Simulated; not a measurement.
# NbGa3: response to strain, part 2 of 2

NbGa3 is deformed so: zz strain of +2 %. What stress and forces result, by LAPW, PAW and all-electron datasets made for the crystal?

DFT LDA; a database cell (COD). «Crystal datasets» are all-electron PAW datasets made for this crystal. Earlier steps stand in the parts before.

## (5) All-electron PAW on datasets made for the crystal

File input.yaml:

```yaml
crystal:
  lattice:
    - [-1.8965, 1.8965, 4.439499]
    - [1.8965, -1.8965, 4.439499]
    - [1.8965, 1.8965, -4.439499]
  atoms:
    - { symbol: Nb, position: [0.0, 0.0, 0.0] }
    - { symbol: Ga, position: [0.5, 0.5, 0.0] }
    - { symbol: Ga, position: [0.75, 0.25, 0.5] }
    - { symbol: Ga, position: [0.25, 0.75, 0.5] }
kpoints:
  mp_grid: { grid: [14, 14, 14] }
scf:
  occupations: { method: fermi_dirac, width: 0.05 }
hamiltonian:
  xc: lda
  pseudopotentials: { kind: all_electron, datasets: crystal }
output:
  forces: true
  stress: true
  eigenvalues: true
  efg: { contact_densities: true }
```

Started as:

```sh
$ dft run input.yaml --threads 1 --pin off --max-ram 4096MiB --backend cpu --events-out ev --progress --plain --runs-dir out
```

Standard output:

```text
hamiltonian.pseudopotentials.datasets: crystal makes datasets for this crystal and solves the spheres of its atoms anew in each pass: cutoff 260.0 eV, the density's 1040.0 eV; for an error of 0.50 meV an atom under PBE, 2.0 meV for the cell; an energy difference from a run of another recipe may be off by several times the error for the cell, under r2SCAN by more, where some 0.1 meV an atom stays at smaller errors; Ga in spheres of 1.318 Å, 13 of its electrons in bands; Nb in spheres of 1.360 Å, 13 of its electrons in bands
Nb: output.efg is read without spin–orbit coupling, which moves field gradients at and beside such atoms by some per cent and up to a factor of two; PAW files take it under magnetization.noncollinear and magnetization.spin_orbit
Engine: dft
Pseudopotentials: kind: all_electron
Pseudopotential: Nb, paw, valence charge 13, recommended cutoff 260 eV (normal), Koelling and Harmon's equation, gaussian nucleus
Pseudopotential: Ga, paw, valence charge 13, recommended cutoff 260 eV (normal), Koelling and Harmon's equation, gaussian nucleus
Functional definition: SPW92
  exchange = slater_x
  correlation = pw_c
Crystal: 4 atoms, lattice volume = 63.870 Å³
Basis set: ecut = 260 eV, 583 PW (Γ)
Bands: 32, of which v1, the nominal top of the filled ones, is band 26 counted from 1 (25 counted from 0)
Symmetry: 16 space group operations
Space group: I4/mmm (ITA 139), of the structure as read, at distance tolerance 4.0e-5 Å
k-points: 244 of 2744
Non-local potential: Nb, projectors of the file, l = 0: 2, l = 1: 2, l = 2: 2
Non-local potential: Ga, projectors of the file, l = 0: 1, l = 1: 1, l = 2: 2
PAW form: soft (Blöchl's): semilocal exchange-correlation on the pseudo side does not see the compensation charge
PAW one-centre angular grid: Nb, 590 points (default); XC on its mesh's 1885 points in the sphere
PAW one-centre angular grid: Ga, 590 points (default); XC on its mesh's 1903 points in the sphere
Initial density: superposition of atomic densities (neutral atoms: chi_scale 0, normalization atom)
Initial wavefunctions: pseudopotential atomic-orbital guess
Functional: x = slater, c = lda
iter 1 solved again at ethr=7.57e-3 eV; its pass at ethr=1.00e-1 eV (dr2=3.94e0 eV) is discarded
SCF iter   1: F=—  HF=-262310.214688 eV  |F-HF|=—  |Δ(HF+E_count)|=         —  Δρ=6.23e-2  dr2=3.84e0  ethr=7.57e-3  ⟨swp⟩=2.1  Hψ=36322  notcnv=0
preconditioner: auto → Kerker (q_TF=auto, 2.636 Å⁻¹)  [metal: Δε(μ)=0.010 eV  Ē_g=16.456 eV  σ=0.050 eV  W_gap=0.05  n_scr=14 (ndim 8)  ℏωp=32.9 eV  f_vac=0.000  D(μ)=1.16/eV (n_scr^D=10)]
SCF iter   2: F=—  HF=-262309.487123 eV  |F-HF|=—  |Δ(HF+E_count)|=   7.28e-1  Δρ=3.20e-2  dr2=8.63e-1  ethr=7.39e-3  ⟨swp⟩=3.0  Hψ=16267  notcnv=0
SCF iter   3: F=—  HF=-262309.284620 eV  |F-HF|=—  |Δ(HF+E_count)|=   2.03e-1  Δρ=1.15e-2  dr2=1.26e-1  ethr=1.66e-3  ⟨swp⟩=4.0  Hψ=18986  notcnv=0
SCF iter   4: F=—  HF=-262309.306816 eV  |F-HF|=—  |Δ(HF+E_count)|=   2.22e-2  Δρ=4.63e-3  dr2=2.12e-2  ethr=2.42e-4  ⟨swp⟩=3.0  Hψ=17709  notcnv=0  defer=13
SCF iter   5: F=—  HF=-262309.304650 eV  |F-HF|=—  |Δ(HF+E_count)|=   2.17e-3  Δρ=2.27e-3  dr2=4.34e-3  ethr=4.08e-5  ⟨swp⟩=3.0  Hψ=19928  notcnv=0
SCF iter   6: F=—  HF=-262309.302506 eV  |F-HF|=—  |Δ(HF+E_count)|=   2.14e-3  Δρ=7.78e-4  dr2=5.51e-4  ethr=8.35e-6  ⟨swp⟩=3.0  Hψ=17816  notcnv=0
SCF iter   7: F=—  HF=-262309.301906 eV  |F-HF|=—  |Δ(HF+E_count)|=   6.00e-4  Δρ=4.03e-4  dr2=1.41e-4  ethr=1.06e-6  ⟨swp⟩=3.0  Hψ=19552  notcnv=0
iter 8 solved again at ethr=2.64e-8 eV; its pass at ethr=2.70e-7 eV (dr2=1.37e-5 eV) is discarded
SCF iter   8: F=—  HF=-262309.302155 eV  |F-HF|=—  |Δ(HF+E_count)|=   2.49e-4  Δρ=1.31e-4  dr2=1.38e-5  ethr=2.64e-8  ⟨swp⟩=2.0  Hψ=32689  notcnv=0  defer=5
SCF iter   9: F=—  HF=-262309.302156 eV  |F-HF|=—  |Δ(HF+E_count)|=   1.77e-6  Δρ=4.46e-5  dr2=1.61e-6  ethr=2.64e-8  ⟨swp⟩=3.0  Hψ=19233  notcnv=0
SCF iter  10: F=—  HF=-262309.302150 eV  |F-HF|=—  |Δ(HF+E_count)|=   6.39e-6  Δρ=9.55e-6  dr2=7.70e-8  ethr=3.10e-9  ⟨swp⟩=3.0  Hψ=19383  notcnv=0
SCF iter  11: F=-262309.302150 eV  HF=-262309.302150 eV  |F-HF|=5.16e-8  |Δ(HF+E_count)|=   1.45e-7  Δρ=6.26e-6  dr2=5.76e-8  ethr=1.48e-10  ⟨swp⟩=3.0  Hψ=19103  notcnv=0
SCF 1 converged in 11 iterations: F = -262309.302150 eV  dr2 = 5.76e-8
  Residual-converged pass: ⟨swp⟩=3.1  Hψ=13860  notcnv=0  max |occ|·‖R‖ = 6.5e-6 eV (tolerance 6.7e-6 eV)  dr2=5.83e-8  dr2_onsite=2.76e-8  max |Δocc| = 1.0e-9
SCF converged after 11 iterations
Free energy (F): -262309.302150 eV
Harris-Foulkes:  -262309.302150 eV  (|F-HF|=5.16e-8)
Internal energy: -262309.295823 eV  (E = F + TS)
E sigma→0 (E₀):  -262309.298987 eV
Entropy (-TS):   -0.006327 eV (-1.582 meV/atom)
Past the cutoff: the bands carry plane waves up to 1.75 times it, of which those up to 1.5 times it add -0.000279 eV an atom, each by itself; the spheres take 0.000410 eV an atom off the energy for waves past 1.75 times it
By the cutoff:   a pressure is off by up to 0.009 GPa (1.2 times the spheres' own share and the shells' term, over an atom's volume, and 0.004 GPa: a bound that held against runs at twice the plane waves)
Past the cutoffs: a stress includes 0.0019 GPa for waves and charges beyond them, in addition to the slope of what the spheres take
In the spheres:  the bands' charges fall short by 7.0e-7 e at most (sound up to 1e-3)
Fermi energy:    16.640772 eV
--- Per-component energies (eV) ---
  The terms above E_closure are by the made datasets' own strengths, without shells solved beside the bands.
--- Forces (eV/Å), atoms counted from 1 ---
  atom   1  Nb    -0.00000000     0.00000000     0.00000000
  atom   2  Ga     0.00000000     0.00000000    -0.00000000
  atom   3  Ga     0.00000000     0.00000000     0.00000000
  atom   4  Ga    -0.00000000     0.00000000    -0.00000000
  max |Σ_I F_I| component: 1.04e-17 eV/Å
--- Stress (GPa, compression-positive) ---
       -6.698922       0.000000       0.000000
        0.000000      -6.698922      -0.000000
        0.000000       0.000000      -9.190622
  P = ⅓ Tr σ = -7.5295 GPa (-75.295 kbar)
--- PAW observables at the nuclei: V_zz in 10²¹ V/m², potentials from the cell's mean, atoms counted from 1 ---
  atom   1  Nb V_zz =    -5.381760   η = 0.0000   by run symmetry: allowed
            electrostatic potential = -6137.000425 V   contact ρ = 538602.708134 e/Å³
  atom   2  Ga V_zz =   +12.349414   η = 0.0000   by run symmetry: allowed
            electrostatic potential = -4134.479626 V   contact ρ = 186550.981568 e/Å³
  atom   3  Ga V_zz =    -2.131534   η = 0.0000   by run symmetry: allowed
            electrostatic potential = -4134.452358 V   contact ρ = 186536.429721 e/Å³
  atom   4  Ga V_zz =    -2.131534   η = 0.0000   by run symmetry: allowed
            electrostatic potential = -4134.452358 V   contact ρ = 186536.429721 e/Å³
--- Band table (eV; the first three rows and the last of 244) ---
  k-point 0: bands = ["-38.3639", "-14.5632", "-14.5632", "-14.4227", "1.0668", "1.2030", "1.2032", "1.3337", "1.3337", "1.3462", "1.3628", "1.3672", "1.3672", "1.3936", "1.5915", "1.5961", "1.5961", "1.6418", "1.7986", "4.8634", "11.4297", "13.0817", "14.0615", "14.4122", "14.4122", "16.2671", "17.0230", "18.3790", "18.3790"]
  k-point 1: bands = ["-38.3636", "-14.5678", "-14.5664", "-14.4221", "1.0813", "1.2126", "1.2149", "1.3315", "1.3348", "1.3455", "1.3576", "1.3634", "1.3882", "1.4041", "1.5812", "1.5847", "1.6011", "1.6339", "1.7790", "4.9803", "11.5229", "12.9375", "13.7754", "13.9938", "14.5842", "16.2761", "17.0095", "18.4924", "18.6210"]
  k-point 2: bands = ["-38.3626", "-14.5797", "-14.5752", "-14.4205", "1.1156", "1.2400", "1.2465", "1.3251", "1.3337", "1.3388", "1.3639", "1.3760", "1.4209", "1.4257", "1.5530", "1.5628", "1.5963", "1.6117", "1.7327", "5.3277", "11.7697", "12.6725", "12.8135", "13.8388", "14.8696", "15.0556", "18.1331", "18.6438", "18.7117"]
  k-point 243: bands = ["-38.3638", "-14.5633", "-14.5633", "-14.4301", "1.0844", "1.1208", "1.1776", "1.1776", "1.2832", "1.2950", "1.3292", "1.3894", "1.5588", "1.5588", "1.5609", "1.5609", "1.6403", "1.6568", "1.7986", "6.4854", "7.4178", "13.3147", "15.1517", "15.1517", "15.4509", "16.7026", "16.7026", "17.0470", "19.3291"]
```

It took 80 s on 1 thread of AMD EPYC 7R43 (Zen 3), shared host; peak memory 1.4 GiB.

In short: pressure -7.53 GPa; no gap; Vzz Nb1 -5.38 (η = 0.00), Ga2 12.35 (η = 0.00), Ga3 -2.13 (η = 0.00) (10²¹ V/m²).

## (6) Side by side

Stress (GPa, compression positive):

```csv
method,xx,yy,zz,yz,xz,xy
LAPW,-6.70,-6.70,-9.19,0.00,0.00,0.00
PAW,-6.73,-6.73,-9.22,0.00,0.00,0.00
crystal datasets,-6.70,-6.70,-9.19,0.00,0.00,0.00
```

| method | pressure (GPa) | Vzz Nb1 (10²¹ V/m²) | Vzz Ga2 (10²¹ V/m²) | Vzz Ga3 (10²¹ V/m²) | SCF cycles, by the record's count |
| --- | --- | --- | --- | --- | --- |
| LAPW | -7.53 | – | – | – | 11 |
| PAW | -7.56 | -5.30 | 12.38 | -2.11 | 7 |
| crystal datasets | -7.53 | -5.38 | 12.35 | -2.13 | 11 |

## (7) What came out

What follows sums up all 2 parts.

| quantity | value |
| --- | --- |
| pressure | LAPW -7.53, PAW -7.56, crystal datasets -7.53 GPa |
| largest shear or deviatoric stress (LAPW) | 1.66 GPa |

**Reading.** The largest part of the stress beyond the pressure is 1.66 GPa in size, in the zz component; the atoms are carried along and not relaxed. No run of the undeformed cell stands beside it, so pressure and stress hold what the given cell had before the change, as far as its symmetry allows. PAW: stress within 0.04 GPa of LAPW. Crystal datasets: stress within 0.01 GPa of LAPW.
